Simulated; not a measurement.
**TiH₃ (doublet): from Hartree-Fock to the top rungs at distance Ti1–H3 = 4.708 Å, def2-SVP**

Aim: climb from Hartree-Fock through coupled cluster and multireference methods for TiH₃ (doublet) at one geometry and basis, and see what each rung misses.

Program: an electronic-structure code, Gaussian basis. Level of theory: def2-SVP, core rule «outside noble gas», up to 9 orbitals frozen. These are calculated values, not measurements.

The runs, in order: UHF; CCSD(T) on natural orbitals of UHF; CCSD(T) on UHF; CISD as a restricted active space (open shells left free, so some higher excitations enter); CCSDT(Q) on natural orbitals of UHF; CCSDT(Q) on UHF; CISDTQ; CCSDTQ on natural orbitals of UHF; CCSDTQ on UHF; CASSCF and MRCISD+Q, 3 electrons in 3 orbitals; CASSCF and NEVPT2, 3 electrons in 3 orbitals; Full CI.

12 further runs of the same task are left out: 12 for a known fault of the program. Runs told in other sessions of the task aren't counted.

## Step 1: The system

The geometry derives from a PBE0/def2-TZVP stationary point (not a proven minimum). One bond is set to the value named and the two fragments are kept rigid.

4 atoms, charge 0, spin multiplicity 2.

Atoms are counted from 1 here; the program's logs count them from 0.

Bond lengths: Ti1–H2 1.731 Å, Ti1–H4 1.731 Å. Angles: H2–Ti1–H4 120.0°.

Coordinates:

```csv
atom,x (Å),y (Å),z (Å)
Ti1,0.02988,-0.05082,0.00015
H2,1.76105,-0.03713,0.00662
H3,-2.35627,4.00767,-0.01217
H4,-0.82385,-1.55692,-0.00178
```

In the tables R marks a restricted open-shell determinant and U an unrestricted one; 'pair' is the active space of 3 electrons in 3 orbitals; energies count from the table's Hartree-Fock row.

## Step 2: UHF

Input file in.yaml:

```yaml
crystal:
  periodic: [false, false, false]
  atoms:
    - {symbol: Ti, position_ang: [0.029881, -0.050824, 0.000154]}
    - {symbol: H, position_ang: [1.761051, -0.037130, 0.006621]}
    - {symbol: H, position_ang: [-2.356268, 4.007674, -0.012173]}
    - {symbol: H, position_ang: [-0.823848, -1.556918, -0.001779]}
basis:
  gaussian: {orbitals: def2-SVP}
magnetization: {spin_polarized: true, initial_magnetization: 1}
hamiltonian: {xc: hf}
output: {orbitals: {seedname: orbitals}}
```

Command:

```console
$ dft run in.yaml --threads 1 --pin off --events-out ev --progress --plain --max-ram 2880MiB --backend cpu
```

Output (excerpt; [...] marks lines left out):

```text
Functional definition: HF
  name "HF"
  cite "Fock, Z. Phys. 61, 126 (1930) doi:10.1007/BF01340294"
  parent pbe
[...]
508 factors; integrals over basis functions are off by at most 1.0e-3 eV
[...]
mean field -23127.14136540 eV, -849.9067690389 hartree, gradient 2.7e-6 eV, S^2 1.770397; 19 other end points of the search recorded, 0 dependent functions left out
reference -23127.14136540 eV, -849.9067690389 hartree; 13, 12 occupied and 33, 34 virtual orbitals, 508 factors
Total energy: -23127.14136540 eV, -849.9067690389 hartree
```

It took 6 s on 1 thread of AMD EPYC 7R13, shared host.

From the report: ⟨S²⟩ of the determinant 1.770 (pure doublet: 0.75). The determinant of HF (⟨S²⟩ 1.77) is far from a pure spin state, so its energy mixes those of several spin states; that is harmless only where they are near-degenerate.

## Step 3: CCSD(T) on natural orbitals of UHF

in.yaml: that of step 2 with these lines changed.

```diff
@@ -9,4 +9,3 @@
   gaussian: {orbitals: def2-SVP}
-magnetization: {spin_polarized: true, initial_magnetization: 1}
-hamiltonian: {xc: hf}
-output: {orbitals: {seedname: orbitals}}
+magnetization: {spin_polarized: false, initial_magnetization: 1}
+correlation: {method: ccsd_t, electrons: outside_noble_gas}
```

Same command.

Output (excerpt; [...] marks lines left out):

```text
Functional definition: HF
  name "HF"
  cite "Fock, Z. Phys. 61, 126 (1930) doi:10.1007/BF01340294"
  parent pbe
[...]
508 factors; integrals over basis functions are off by at most 1.0e-3 eV
[...]
mean field -23125.23656298 eV, -849.8367688412 hartree, gradient 2.7e-6 eV, S^2 0.750000; 22 other end points of the search recorded, 0 dependent functions left out
[...]
determinant -23125.23656298 eV, -849.8367688412 hartree, with singles and doubles -23128.00053704 eV, -849.9383430143 hartree
determinant -23125.19493369 eV, -849.8352389929 hartree, with singles and doubles -23127.87351977 eV, -849.9336752157 hartree
determinant -23124.64709898 eV, -849.8151064388 hartree, with singles and doubles -23127.66110701 eV, -849.9258691909 hartree
determinant -23124.59154119 eV, -849.8130647278 hartree, with singles and doubles -23127.40872485 eV, -849.9165943175 hartree
[...]
determinant -23120.48856959 eV, -849.6622833024 hartree, with singles and doubles -23127.75406633 eV, -849.9292853830 hartree
determinant -23120.48856959 eV, -849.6622833024 hartree, with singles and doubles -23129.30147056 eV, -849.9861514395 hartree
the reference fills the natural orbitals of an unrestricted determinant, so it is not stationary
unrestricted determinant -23127.14136540 eV, -849.9067690389 hartree, S^2 1.7704
9 core orbitals not correlated: weight in the atoms' cores, before any rotation towards them, 0.999 or more for the frozen orbitals, at most 0.000 for the correlated occupied ones
reference -23120.48856959 eV, -849.6622833024 hartree; 4, 3 occupied and 33, 34 virtual orbitals, 508 factors
second order -8.52879461 eV of doubles, -2.91816846 eV of singles
cycle   1  -8.81289986 eV  change    1.1e-6 eV  update   1.4e-6
cycle   2  -8.81289834 eV  change    1.5e-6 eV  update   1.3e-6
perturbative correction -0.14951045 eV, -0.0054944077 hartree
WARN: these amplitudes may be one of several solutions (largest doubles amplitude 0.06, level shift 13.73 eV)
Total energy: -23129.45097838 eV, -849.9916457505 hartree
```

It took 36 s on 1 thread of AMD EPYC 7R13, shared host.

From the report: correlation -8.9624 eV; T1 0.363; largest double amplitude 0.06. The report flags that the cluster equations may have other roots.

## Step 4: CCSD(T) on UHF

in.yaml: that of step 3 with these lines changed.

```diff
@@ -9,3 +9,3 @@
   gaussian: {orbitals: def2-SVP}
-magnetization: {spin_polarized: false, initial_magnetization: 1}
+magnetization: {spin_polarized: true, initial_magnetization: 1}
 correlation: {method: ccsd_t, electrons: outside_noble_gas}
```

The command is unchanged.

Output (excerpt; [...] marks lines left out):

```text
Functional definition: HF
  name "HF"
  cite "Fock, Z. Phys. 61, 126 (1930) doi:10.1007/BF01340294"
  parent pbe
[...]
508 factors; integrals over basis functions are off by at most 1.0e-3 eV
[...]
mean field -23127.14136540 eV, -849.9067690389 hartree, gradient 8.5e-10 eV, S^2 1.770397; 45 other end points of the search recorded, 0 dependent functions left out
determinant -23127.14136540 eV, -849.9067690389 hartree, with singles and doubles -23129.38496503 eV, -849.9892198046 hartree
determinant -23127.12617627 eV, -849.9062108489 hartree, with singles and doubles -23129.36335028 eV, -849.9884254773 hartree
determinant -23127.05277408 eV, -849.9035133681 hartree, with singles and doubles -23129.17506264 eV, -849.9815060340 hartree
determinant -23126.88643001 eV, -849.8974003361 hartree, with singles and doubles -23129.09185075 eV, -849.9784480534 hartree
[...]
determinant -23126.45147618 eV, -849.8814160779 hartree, with singles and doubles -23129.10456684 eV, -849.9789153612 hartree
determinant -23126.45078386 eV, -849.8813906354 hartree, with singles and doubles -23129.10337297 eV, -849.9788714874 hartree
determinant -23126.37005487 eV, -849.8784238998 hartree, with singles and doubles -23129.10585871 eV, -849.9789628367 hartree
determinant -23126.36738836 eV, -849.8783259072 hartree, with singles and doubles -23129.10265153 eV, -849.9788449750 hartree
9 core orbitals not correlated: weight in the atoms' cores, before any rotation towards them, 0.999 or more for the frozen orbitals, at most 0.000 for the correlated occupied ones
reference -23127.14136540 eV, -849.9067690389 hartree; 4, 3 occupied and 33, 34 virtual orbitals, 508 factors
second order -1.64881496 eV of doubles, -0.00000000 eV of singles
cycle   1  -2.24608748 eV  change    2.5e-7 eV  update   6.8e-6
perturbative correction -0.04737265 eV, -0.0017409130 hartree
Total energy: -23129.43482553 eV, -849.9910521441 hartree
```

Wall time 23 s (1 thread of AMD EPYC 7R13, shared host).

From the report: ⟨S²⟩ of the determinant 1.770 (pure doublet: 0.75); correlation -2.2935 eV; T1 0.035; largest double amplitude 0.04. The determinant of CCSD(T) (⟨S²⟩ 1.77) is far from a pure spin state, so its energy mixes those of several spin states; high orders of coupled cluster remove much of that, low ones don't.

## Step 5: CISD as a restricted active space (open shells left free, so some higher excitations enter)

in.yaml: that of step 4 with these lines changed.

```diff
@@ -9,3 +9,3 @@
   gaussian: {orbitals: def2-SVP}
-magnetization: {spin_polarized: true, initial_magnetization: 1}
-correlation: {method: ccsd_t, electrons: outside_noble_gas}
+magnetization: {spin_polarized: false, initial_magnetization: 1}
+correlation: {active_space: {ras: {orbitals: [3, 1, 33], electrons: 7, max_holes: 2, max_particles: 2}, fixed_orbitals: true}}
```

The command is unchanged.

Output (excerpt; [...] marks lines left out):

```text
Functional definition: HF
  name "HF"
  cite "Fock, Z. Phys. 61, 126 (1930) doi:10.1007/BF01340294"
  parent pbe
[...]
508 factors; integrals over basis functions are off by at most 1.0e-3 eV
[...]
mean field -23125.23656298 eV, -849.8367688412 hartree, gradient 2.7e-6 eV, S^2 0.750000; 17 other end points of the search recorded, 0 dependent functions left out
reference -23125.23656298 eV, -849.8367688412 hartree; 13, 12 occupied and 33, 34 virtual orbitals, 508 factors
state -23127.82312192 eV, -849.9318231289 hartree
Total energy: -23127.82312192 eV, -849.9318231289 hartree
```

It took 4.5 s on 1 thread of AMD EPYC 7R13, shared host.

From the report: 7,377 determinants.

## Step 6: CCSDT(Q) on natural orbitals of UHF

in.yaml: that of step 5 with these lines changed.

```diff
@@ -10,2 +10,2 @@
 magnetization: {spin_polarized: false, initial_magnetization: 1}
-correlation: {active_space: {ras: {orbitals: [3, 1, 33], electrons: 7, max_holes: 2, max_particles: 2}, fixed_orbitals: true}}
+correlation: {method: ccsdt_q, electrons: outside_noble_gas}
```

Launched as before.

Output:

```text
Functional definition: HF
  name "HF"
  cite "Fock, Z. Phys. 61, 126 (1930) doi:10.1007/BF01340294"
  parent pbe
  exchange = exact_x
  correlation = 0
855 factors; integrals over basis functions are off by at most 2.0e-7 eV
mean field evaluation 1: about -23111.5232 eV, gradient 3.0e1 eV
mean field evaluation 2: about -23111.5544 eV, gradient 3.0e1 eV
mean field evaluation 4: about -23123.6772 eV, gradient 1.5e1 eV
mean field evaluation 8: about -23125.0117 eV, gradient 7.4e-1 eV
mean field evaluation 16: about -23125.0549 eV, gradient 3.1e-1 eV
mean field evaluation 32: about -23125.2366 eV, gradient 1.2e-6 eV
mean field evaluation 64: about -23125.0945 eV, gradient 4.1e-1 eV
mean field evaluation 96: about -23125.0975 eV, gradient 5.4e-1 eV
mean field evaluation 128: about -23123.5621 eV, gradient 2.5e-6 eV
mean field evaluation 160: about -23125.1998 eV, gradient 6.5e-2 eV
mean field evaluation 192: about -23123.7231 eV, gradient 1.7e0 eV
mean field evaluation 224: about -23124.7343 eV, gradient 8.6e0 eV
mean field evaluation 256: about -23123.5621 eV, gradient 2.6e-3 eV
mean field evaluation 288: about -23123.5470 eV, gradient 1.3e0 eV
mean field evaluation 320: about -23124.5916 eV, gradient 1.0e-2 eV
mean field evaluation 352: about -23124.5915 eV, gradient 3.1e-2 eV
mean field evaluation 384: about -23124.8523 eV, gradient 5.7e-1 eV
mean field evaluation 416: about -23120.1498 eV, gradient 2.2e1 eV
mean field evaluation 448: about -23116.5823 eV, gradient 2.6e1 eV
mean field evaluation 480: about -23124.5730 eV, gradient 7.2e-1 eV
mean field evaluation 512: about -23125.2362 eV, gradient 2.0e-1 eV
mean field evaluation 544: about -23125.0262 eV, gradient 3.8e-1 eV
mean field evaluation 576: about -23125.1064 eV, gradient 4.5e-1 eV
mean field evaluation 608: about -23124.3523 eV, gradient 4.1e0 eV
mean field evaluation 640: about -23121.1330 eV, gradient 5.0e0 eV
mean field evaluation 672: about -23117.5897 eV, gradient 1.2e1 eV
mean field evaluation 704: about -23118.7120 eV, gradient 1.9e0 eV
mean field evaluation 736: about -23117.9556 eV, gradient 6.8e-3 eV
mean field evaluation 768: about -23114.9776 eV, gradient 1.1e0 eV
mean field evaluation 800: about -23116.2376 eV, gradient 5.4e-3 eV
mean field evaluation 832: about -23114.4565 eV, gradient 7.7e-1 eV
mean field evaluation 864: about -23113.8290 eV, gradient 3.0e-3 eV
mean field evaluation 896: about -23111.8862 eV, gradient 5.3e0 eV
mean field evaluation 928: about -23125.1882 eV, gradient 5.9e-1 eV
mean field evaluation 960: about -23125.2366 eV, gradient 1.2e-2 eV
mean field evaluation 992: about -23122.9919 eV, gradient 1.8e-2 eV
mean field evaluation 1024: about -23124.5912 eV, gradient 1.5e-1 eV
mean field evaluation 1056: about -23106.3221 eV, gradient 2.3e1 eV
mean field evaluation 1088: about -23112.5349 eV, gradient 1.8e1 eV
mean field evaluation 1120: about -23122.6741 eV, gradient 1.7e-2 eV
mean field -23125.23657768 eV, -849.8367693815 hartree, gradient 1.3e-6 eV, S^2 0.750000; 22 other end points of the search recorded, 0 dependent functions left out
[... 20 lines left out ...]
determinant -23125.23657768 eV, -849.8367693815 hartree, with singles and doubles -23128.00056995 eV, -849.9383442238 hartree
determinant -23125.19495098 eV, -849.8352396286 hartree, with singles and doubles -23127.87355245 eV, -849.9336764170 hartree
determinant -23124.64711818 eV, -849.8151071444 hartree, with singles and doubles -23127.66114686 eV, -849.9258706553 hartree
determinant -23124.59155801 eV, -849.8130653456 hartree, with singles and doubles -23127.40875606 eV, -849.9165954645 hartree
determinant -23123.56214282 eV, -849.7752350353 hartree, with singles and doubles -23126.36776008 eV, -849.8783395678 hartree
determinant -23122.99195880 eV, -849.7542811589 hartree, with singles and doubles -23127.70829675 eV, -849.9276033820 hartree
determinant -23122.67409341 eV, -849.7425998216 hartree, with singles and doubles -23127.24365088 eV, -849.9105279609 hartree
determinant -23122.03223613 eV, -849.7190120014 hartree, with singles and doubles -23127.15991011 eV, -849.9074505447 hartree
determinant -23125.23657768 eV, -849.8367693815 hartree, with singles and doubles -23127.99372072 eV, -849.9380925194 hartree
determinant -23125.19495098 eV, -849.8352396286 hartree, with singles and doubles -23127.86087388 eV, -849.9332104879 hartree
determinant -23124.64711818 eV, -849.8151071444 hartree, with singles and doubles -23127.64668073 eV, -849.9253390350 hartree
determinant -23124.59155801 eV, -849.8130653456 hartree, with singles and doubles -23127.38614199 eV, -849.9157644128 hartree
determinant -23123.56214282 eV, -849.7752350353 hartree, with singles and doubles -23126.27540041 eV, -849.8749454127 hartree
determinant -23125.23657768 eV, -849.8367693815 hartree, with no singles and doubles
determinant -23125.19495098 eV, -849.8352396286 hartree, with singles and doubles -23128.00968471 eV, -849.9386791852 hartree
determinant -23124.64711818 eV, -849.8151071444 hartree, with singles and doubles -23127.68145098 eV, -849.9266168181 hartree
determinant -23122.99195880 eV, -849.7542811589 hartree, with singles and doubles -23129.25476021 eV, -849.9844348659 hartree
[... 1 line left out ...]
determinant -23120.48859436 eV, -849.6622842129 hartree, with singles and doubles -23127.75409814 eV, -849.9292865518 hartree
determinant -23120.48859436 eV, -849.6622842129 hartree, with singles and doubles -23129.30148864 eV, -849.9861521040 hartree
the reference fills the natural orbitals of an unrestricted determinant, so it is not stationary
unrestricted determinant -23127.14138424 eV, -849.9067697315 hartree, S^2 1.7704
9 core orbitals not correlated: weight in the atoms' cores, before any rotation towards them, 0.999 or more for the frozen orbitals, at most 0.000 for the correlated occupied ones
[... 1 line left out ...]
second order -8.52880325 eV of doubles, -2.91815009 eV of singles
[... 299 lines left out ...]
the amplitudes didn't converge, or were refused; trying again from first-order amplitudes
[... 299 lines left out ...]
Error: not converged in 300 cycles: update norm 1.388e-4, energy change 9.565e-4 eV, smallest ratio of the change in the update to the step in singles and doubles: 2.3e-5
```

Wall time 5.5 min (1 thread of AMD EPYC 7R13, shared host); peak memory 0.38 GiB.

The run did not converge; it gives no energy for the table.

## Step 7: CCSDT(Q) on UHF

in.yaml: that of step 6 with these lines changed.

```diff
@@ -9,3 +9,3 @@
   gaussian: {orbitals: def2-SVP}
-magnetization: {spin_polarized: false, initial_magnetization: 1}
+magnetization: {spin_polarized: true, initial_magnetization: 1}
 correlation: {method: ccsdt_q, electrons: outside_noble_gas}
```

Launched as before.

Output (excerpt; [...] marks lines left out):

```text
Functional definition: HF
  name "HF"
  cite "Fock, Z. Phys. 61, 126 (1930) doi:10.1007/BF01340294"
  parent pbe
[...]
855 factors; integrals over basis functions are off by at most 2.0e-7 eV
[...]
mean field -23127.14138424 eV, -849.9067697315 hartree, gradient 4.1e-9 eV, S^2 1.770397; 46 other end points of the search recorded, 0 dependent functions left out
determinant -23127.14138424 eV, -849.9067697315 hartree, with singles and doubles -23129.38499765 eV, -849.9892210032 hartree
determinant -23127.12619415 eV, -849.9062115058 hartree, with singles and doubles -23129.36338220 eV, -849.9884266502 hartree
determinant -23127.05279182 eV, -849.9035140201 hartree, with singles and doubles -23129.17508755 eV, -849.9815069496 hartree
determinant -23126.88644728 eV, -849.8974009708 hartree, with singles and doubles -23129.09187511 eV, -849.9784489486 hartree
[...]
determinant -23126.45080201 eV, -849.8813913024 hartree, with singles and doubles -23129.10340369 eV, -849.9788726162 hartree
determinant -23126.37007306 eV, -849.8784245685 hartree, with singles and doubles -23129.10589160 eV, -849.9789640453 hartree
determinant -23126.36740648 eV, -849.8783265733 hartree, with singles and doubles -23129.10268355 eV, -849.9788461514 hartree
9 core orbitals not correlated: weight in the atoms' cores, before any rotation towards them, 0.999 or more for the frozen orbitals, at most 0.000 for the correlated occupied ones
reference -23127.14138424 eV, -849.9067697315 hartree; 4, 3 occupied and 33, 34 virtual orbitals, 855 factors
second order -1.64883573 eV of doubles, -0.00000000 eV of singles
cycle   1  -2.00726369 eV  change   -3.6e-1 eV  update   6.0e-2
[...]
cycle  62  -2.31993658 eV  change   -6.8e-8 eV  update   8.1e-7
perturbative correction -0.00144610 eV, -0.0000531433 hartree
Total energy: -23129.46276693 eV, -849.9920789716 hartree
```

It took 52 s on 1 thread of AMD EPYC 7R13, shared host; peak memory 0.27 GiB.

From the report: ⟨S²⟩ of the determinant 1.770 (pure doublet: 0.75); correlation -2.3214 eV; T1 0.039; largest double amplitude 0.04. The determinant of CCSDT(Q) (⟨S²⟩ 1.77) is far from a pure spin state, so its energy mixes those of several spin states; high orders of coupled cluster remove much of that, low ones don't.

## Step 8: CISDTQ

in.yaml: that of step 7 with these lines changed.

```diff
@@ -9,3 +9,3 @@
   gaussian: {orbitals: def2-SVP}
-magnetization: {spin_polarized: true, initial_magnetization: 1}
-correlation: {method: ccsdt_q, electrons: outside_noble_gas}
+magnetization: {spin_polarized: false, initial_magnetization: 1}
+correlation: {active_space: {ras: {orbitals: [3, 1, 33], electrons: 7, max_holes: 4, max_particles: 4}, fixed_orbitals: true}}
```

Command:

```console
$ dft run in.yaml --threads 2 --pin off --events-out ev --progress --plain --max-ram 34560MiB --backend cuda --devices 0, --max-vram 37GiB
```

Output (excerpt; [...] marks lines left out):

```text
Functional definition: HF
  name "HF"
  cite "Fock, Z. Phys. 61, 126 (1930) doi:10.1007/BF01340294"
  parent pbe
[...]
508 factors; integrals over basis functions are off by at most 1.0e-3 eV
[...]
mean field -23125.23656298 eV, -849.8367688412 hartree, gradient 2.7e-6 eV, S^2 0.750000; 17 other end points of the search recorded, 0 dependent functions left out
reference -23125.23656298 eV, -849.8367688412 hartree; 13, 12 occupied and 33, 34 virtual orbitals, 508 factors
state -23129.30146912 eV, -849.9861513865 hartree
Total energy: -23129.30146912 eV, -849.9861513865 hartree
```

Run time: 17 s. Hardware: 1 × H100 (card shared with other runs) with 2 threads of AMD EPYC 7R13, shared host; peak host memory 0.89 GiB.

From the report: 2,910,801 determinants.

(Part 1 of 2 ends here.)
